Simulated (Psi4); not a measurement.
**A workflow on HBr (hydrogen bromide)**

We compute a geometry optimisation (singlet HBr, B3LYP/cc-pVDZ), then the energy (doublet HBr+, UB3LYP/cc-pVDZ), then a geometry optimisation (doublet HBr+, UB3LYP/cc-pVDZ), then the energy (singlet HBr, B3LYP/cc-pVDZ) of BrH. 

Program for the calculation: Psi4 1.11.

**Measured values to compare with.**

From NIST CCCBDB, for the gas: dipole moment 0.83 D.

Huber and Herzberg, Constants of Diatomic Molecules quotes, for the gas: bond length 1.41444 Å.

How close the calculation comes is told below.

### Step 1. The system as given

HBr: 2 atoms, total charge 0, spin state singlet. SMILES: `Br`. All atoms were displaced at random from a relaxed shape. The run starts from this shape.

Bond lengths: Br1–H2 1.362 Å.

### Step 2. A geometry optimisation at B3LYP/cc-pVDZ (density fitting with def2-universal-jkfit) (run 1)

File calc.py:

```python
import psi4

psi4.set_memory('1600 MB')
psi4.set_num_threads(1)
psi4.set_output_file('run.log', False)

mol = psi4.geometry("""
Br    -1.18221455     0.40909547    -0.49322230
H      1.02880281    -0.34411346     0.58769160
units au
symmetry c1
""")

psi4.set_options(dict(basis='cc-pVDZ', df_basis_scf='def2-universal-jkfit'))

e_tot, wfn = psi4.optimize('b3lyp', molecule=mol, return_wfn=True)
print(f'b3lyp energy: {e_tot:.10f} Eh')
print(mol.to_string(dtype='xyz', units='Angstrom'))
```

Command:

```bash
$ python calc.py
```

run.log:

```text
[...]
  Running in c1 symmetry.
[...]
  Nuclear repulsion =   13.598724294598728
[...]
  Multiplicity = 1
[...]
  Nalpha       = 18
  Nbeta        = 18
[...]
    Number of basis functions: 32
[...]
   @DF-RKS iter   0: -2574.76290074593271   -2.57476e+03   1.07754e-03
[...]
   @DF-RKS iter   5: -2574.75837746960406   -1.45519e-11   7.40358e-09 DIIS
[...]
  @DF-RKS Final Energy: -2574.75837746960406
   => Energetics <=
    Nuclear Repulsion Energy =             12.9194970895947741
    One-Electron Energy =               -3607.8140928831553538
    Two-Electron Energy =                1093.8386130672222407
    DFT Exchange-Correlation Energy =     -73.7023947432658133
    Empirical Dispersion Energy =           0.0000000000000000
    VV10 Nonlocal Energy =                  0.0000000000000000
    Total Energy =                      -2574.7583774696045111
[...]
 Multipole Moments:
 ------------------------------------------------------------------------------------
     Multipole            Electronic (a.u.)      Nuclear  (a.u.)        Total (a.u.)
 ------------------------------------------------------------------------------------
 L = 1.  Multiply by 2.5417464519 to convert [e a0] to [Debye]
 Dipole X            :          0.0000000            0.0000000            0.0000000
 Dipole Y            :          0.0000000           -0.0000000            0.0000000
 Dipole Z            :         -1.0774112            1.4793216            0.4019105
 Magnitude           :                                                    0.4019105
[...]
  -Total Gradient:
     Atom            X                  Y                   Z
    ------   -----------------  -----------------  -----------------
       1        0.000000000001    -0.000000000000    -0.000216956709
       2        0.000000000000     0.000000000000     0.000212087647
[...]
```

Standard output:

```text
Optimizer: Optimization complete!
b3lyp energy: -2574.7583774696 Eh
2
0 1 BrH
Br                    0.000000000000     0.000000000000    -0.018076724843
H                     0.000000000000     0.000000000000     1.415508672871
```

Run time: 6.3 s. Hardware: 1 thread of Intel Xeon 6975P-C (Granite Rapids), shared host; peak memory 0.38 GiB.

Steps, from the record of the run:

| step | energy from the first frame kept (eV) | largest force (eV/Å) |
| --- | --- | --- |
| 0 | 0.0000 | 2.1405 |
| 1 | -0.0688 | 0.3731 |
| 2 | -0.0716 | 0.0656 |
| 3 | -0.0717 | 0.0112 |

After the run. Bond lengths: Br1–H2 1.434 Å.

### Step 3. The doublet cation: the energy at UB3LYP/cc-pVDZ (density fitting with def2-universal-jkfit) (run 2)

File calc.dat:

```
memory 1600 MB

molecule system {
  1 2
  Br
  H 1 r2

  r2 = 1.433586
  symmetry c1
}

set {
  basis cc-pVDZ
  reference uks
  df_basis_scf def2-universal-jkfit
}

e_tot, wfn = energy("b3lyp", return_wfn=True)
```

Command:

```bash
$ psi4 calc.dat calc.out -n 1
```

calc.out:

```text
[...]
  Running in c1 symmetry.
[...]
  Nuclear repulsion =   12.919491661783807
[...]
  Multiplicity = 2
[...]
  Nalpha       = 18
  Nbeta        = 17
[...]
    Number of basis functions: 32
[...]
   @DF-UKS iter   1: -2574.27452895930946   -9.69698e-01   1.42195e-02 DIIS/ADIIS
[...]
   @DF-UKS iter   8: -2574.32687324229255   -2.85399e-09   1.24014e-07 DIIS
[...]
   @S^2 Observed:                7.519250345E-01
[...]
  @DF-UKS Final Energy: -2574.32687324229255
   => Energetics <=
    Nuclear Repulsion Energy =             12.9194916617838071
    One-Electron Energy =               -3593.6828161317976083
    Two-Electron Energy =                1079.8752718203027143
    DFT Exchange-Correlation Energy =     -73.4388205925817772
    Empirical Dispersion Energy =           0.0000000000000000
    VV10 Nonlocal Energy =                  0.0000000000000000
    Total Energy =                      -2574.3268732422925495
  UHF NO Occupations:
  HONO-2 :   16  A 1.9998170
  HONO-1 :   17  A 1.9992501
[...]
 Multipole Moments:
 ------------------------------------------------------------------------------------
     Multipole            Electronic (a.u.)      Nuclear  (a.u.)        Total (a.u.)
 ------------------------------------------------------------------------------------
 L = 1.  Multiply by 2.5417464519 to convert [e a0] to [Debye]
 Dipole X            :          0.0000000            0.0000000            0.0000000
 Dipole Y            :          0.0000000            0.0000000            0.0000000
 Dipole Z            :         -0.8363331            1.4793223            0.6429891
 Magnitude           :                                                    0.6429891
[...]
```

It took 2.1 s on 1 thread of Intel Xeon 6975P-C (Granite Rapids), shared host; peak memory 0.31 GiB.

### Step 4. The doublet cation: a structure relaxation at UB3LYP/cc-pVDZ (density fitting with def2-universal-jkfit) (run 3)

File job.inp:

```
memory 1.6 GB

molecule m {
  1 2
  Br    -1.18368098     0.40959436    -0.49393850
  H      1.14357910    -0.38321378     0.64380323
  units au
  symmetry c1
}

set basis cc-pVDZ
set reference uks
set df_basis_scf def2-universal-jkfit

energy_value, wavefunction = optimize('b3lyp', return_wfn=True)
```

Command:

```bash
$ psi4 job.inp job.out -n 1
```

job.out:

```text
[...]
  Running in c1 symmetry.
[...]
  Nuclear repulsion =   12.919492205818020
[...]
  Multiplicity = 2
[...]
  Nalpha       = 18
  Nbeta        = 17
[...]
    Number of basis functions: 32
[...]
   @DF-UKS iter   1: -2574.27452895885926   -9.69698e-01   1.42195e-02 DIIS/ADIIS
[...]
   @DF-UKS iter   7: -2574.32736272287684   -4.09273e-12   2.79486e-09 DIIS
[...]
   @S^2 Observed:                7.519861292E-01
[...]
  @DF-UKS Final Energy: -2574.32736272287684
   => Energetics <=
    Nuclear Repulsion Energy =             12.6127144938073013
    One-Electron Energy =               -3593.1320539250900765
    Two-Electron Energy =                1079.6234363960181781
    DFT Exchange-Correlation Energy =     -73.4314596876122465
    Empirical Dispersion Energy =           0.0000000000000000
    VV10 Nonlocal Energy =                  0.0000000000000000
    Total Energy =                      -2574.3273627228768419
  UHF NO Occupations:
  HONO-2 :   16  A 1.9997843
  HONO-1 :   17  A 1.9992522
[...]
  -Total Gradient:
     Atom            X                  Y                   Z
    ------   -----------------  -----------------  -----------------
       1       -0.000000000001     0.000000000000    -0.000222021097
       2        0.000000000000    -0.000000000000     0.000216837703
[...]
    Final optimized geometry and variables:
    Molecular point group: c1
    Full point group: C_inf_v
    Geometry (in Bohr), charge = 1, multiplicity = 2:
    BR          -0.000000000000    -0.000000000000    -0.034990943909
    H            0.000000000000     0.000000000000     2.739986640590
    Psi4 run time: 0:00:05.09
[...]
```

On the terminal:

```text
Optimizer: Optimization complete!
```

It took 6 s on 1 thread of Intel Xeon 6975P-C (Granite Rapids), shared host; peak memory 0.39 GiB.

Steps, from the record of the run:

```csv
step,energy from the first frame kept (eV),largest force (eV/Å)
0,0.0000,0.7989
1,-0.0129,0.1302
2,-0.0133,0.0114
```

After the run. Bond lengths: Br1–H2 1.468 Å.

### Step 5. A single-point energy at B3LYP/cc-pVDZ (density fitting with def2-universal-jkfit) (run 4)

File brh.inp:

```
memory 1600 MB

molecule {
  Br    -0.626755     0.216877    -0.261566
  H      0.634733    -0.212864     0.355145
}

set reference rks
set df_basis_scf def2-universal-jkfit

e, wfn = energy("b3lyp/cc-pVDZ", return_wfn=True)
```

Command:

```bash
$ psi4 -n 1 brh.inp brh.out
```

brh.out:

```text
[...]
  Running in c2v symmetry.
[...]
  Nuclear repulsion =   12.612708727309242
[...]
  Multiplicity = 1
[...]
  Nalpha       = 18
  Nbeta        = 18
[...]
    Number of basis functions: 32
[...]
   @DF-RKS iter   1: -2574.61037235549611   -1.32570e+00   3.24238e-02 DIIS/ADIIS
[...]
   @DF-RKS iter   7: -2574.75783679251754   -5.53882e-10   9.74068e-08 DIIS
[...]
  @DF-RKS Final Energy: -2574.75783679251754
   => Energetics <=
    Nuclear Repulsion Energy =             12.6127087273092418
    One-Electron Energy =               -3607.2080895658118607
    Two-Electron Energy =                1093.5321006631493219
    DFT Exchange-Correlation Energy =     -73.6945566171642383
    Empirical Dispersion Energy =           0.0000000000000000
    VV10 Nonlocal Energy =                  0.0000000000000000
    Total Energy =                      -2574.7578367925175371
[...]
 Multipole Moments:
 ------------------------------------------------------------------------------------
     Multipole            Electronic (a.u.)      Nuclear  (a.u.)        Total (a.u.)
 ------------------------------------------------------------------------------------
 L = 1.  Multiply by 2.5417464519 to convert [e a0] to [Debye]
 Dipole X            :          0.0000000            0.0000000            0.0000000
 Dipole Y            :          0.0000000           -0.0000000           -0.0000000
 Dipole Z            :         -1.1086175            1.5153043            0.4066868
 Magnitude           :                                                    0.4066868
[...]
```

Wall time 1.9 s (1 thread of Intel Xeon 6975P-C (Granite Rapids), shared host); peak memory 0.31 GiB.

### Step 6. Summary of results

```
                                                               quantity           value
                          run 1, B3LYP/cc-pVDZ: total energy at the end  -2574.75838 Eh
                                    run 1, B3LYP/cc-pVDZ: dipole moment          1.02 D
                                      run 1, B3LYP/cc-pVDZ: HOMO energy        -8.23 eV
                                      run 1, B3LYP/cc-pVDZ: LUMO energy        -0.32 eV
                                    run 1, B3LYP/cc-pVDZ: HOMO–LUMO gap         7.91 eV
                                      run 1, B3LYP/cc-pVDZ: bond length         1.434 Å
                                    doublet cation, run 2: total energy  -2574.32687 Eh
              doublet cation, run 2: HOMO energy (highest over α and β)       -17.33 eV
               doublet cation, run 2: LUMO energy (lowest over α and β)       -15.24 eV
                                            doublet cation, run 2: ⟨S²⟩           0.752
                         doublet cation, run 3: total energy at the end  -2574.32736 Eh
              doublet cation, run 3: HOMO energy (highest over α and β)       -17.29 eV
               doublet cation, run 3: LUMO energy (lowest over α and β)       -15.20 eV
                                     doublet cation, run 3: bond length         1.468 Å
                                            doublet cation, run 3: ⟨S²⟩           0.752
                                     run 4, B3LYP/cc-pVDZ: total energy  -2574.75784 Eh
                                    run 4, B3LYP/cc-pVDZ: dipole moment          1.03 D
                                      run 4, B3LYP/cc-pVDZ: HOMO energy        -8.22 eV
                                      run 4, B3LYP/cc-pVDZ: LUMO energy        -0.58 eV
                                    run 4, B3LYP/cc-pVDZ: HOMO–LUMO gap         7.63 eV
adiabatic ionisation energy (to the doublet cation, no zero-point term)       11.729 eV
```

What this shows: The adiabatic ionisation energy (to the doublet cation, no zero-point term) is 11.73 eV (1132 kJ/mol). The optimisation (run 1, B3LYP/cc-pVDZ) took 4 steps and changed the energy by -0.072 eV. At B3LYP/cc-pVDZ: Experiment gives 0.83 D for the dipole moment (NIST CCCBDB), so the computed value is 0.19 D (23 %) too high. At B3LYP/cc-pVDZ: Experiment gives 1.414 Å for the bond length (Huber and Herzberg, Constants of Diatomic Molecules), so the computed value is 0.019 Å (1.4 %) too high. The optimisation (doublet cation, run 3) took 3 steps and changed the energy by -0.013 eV.
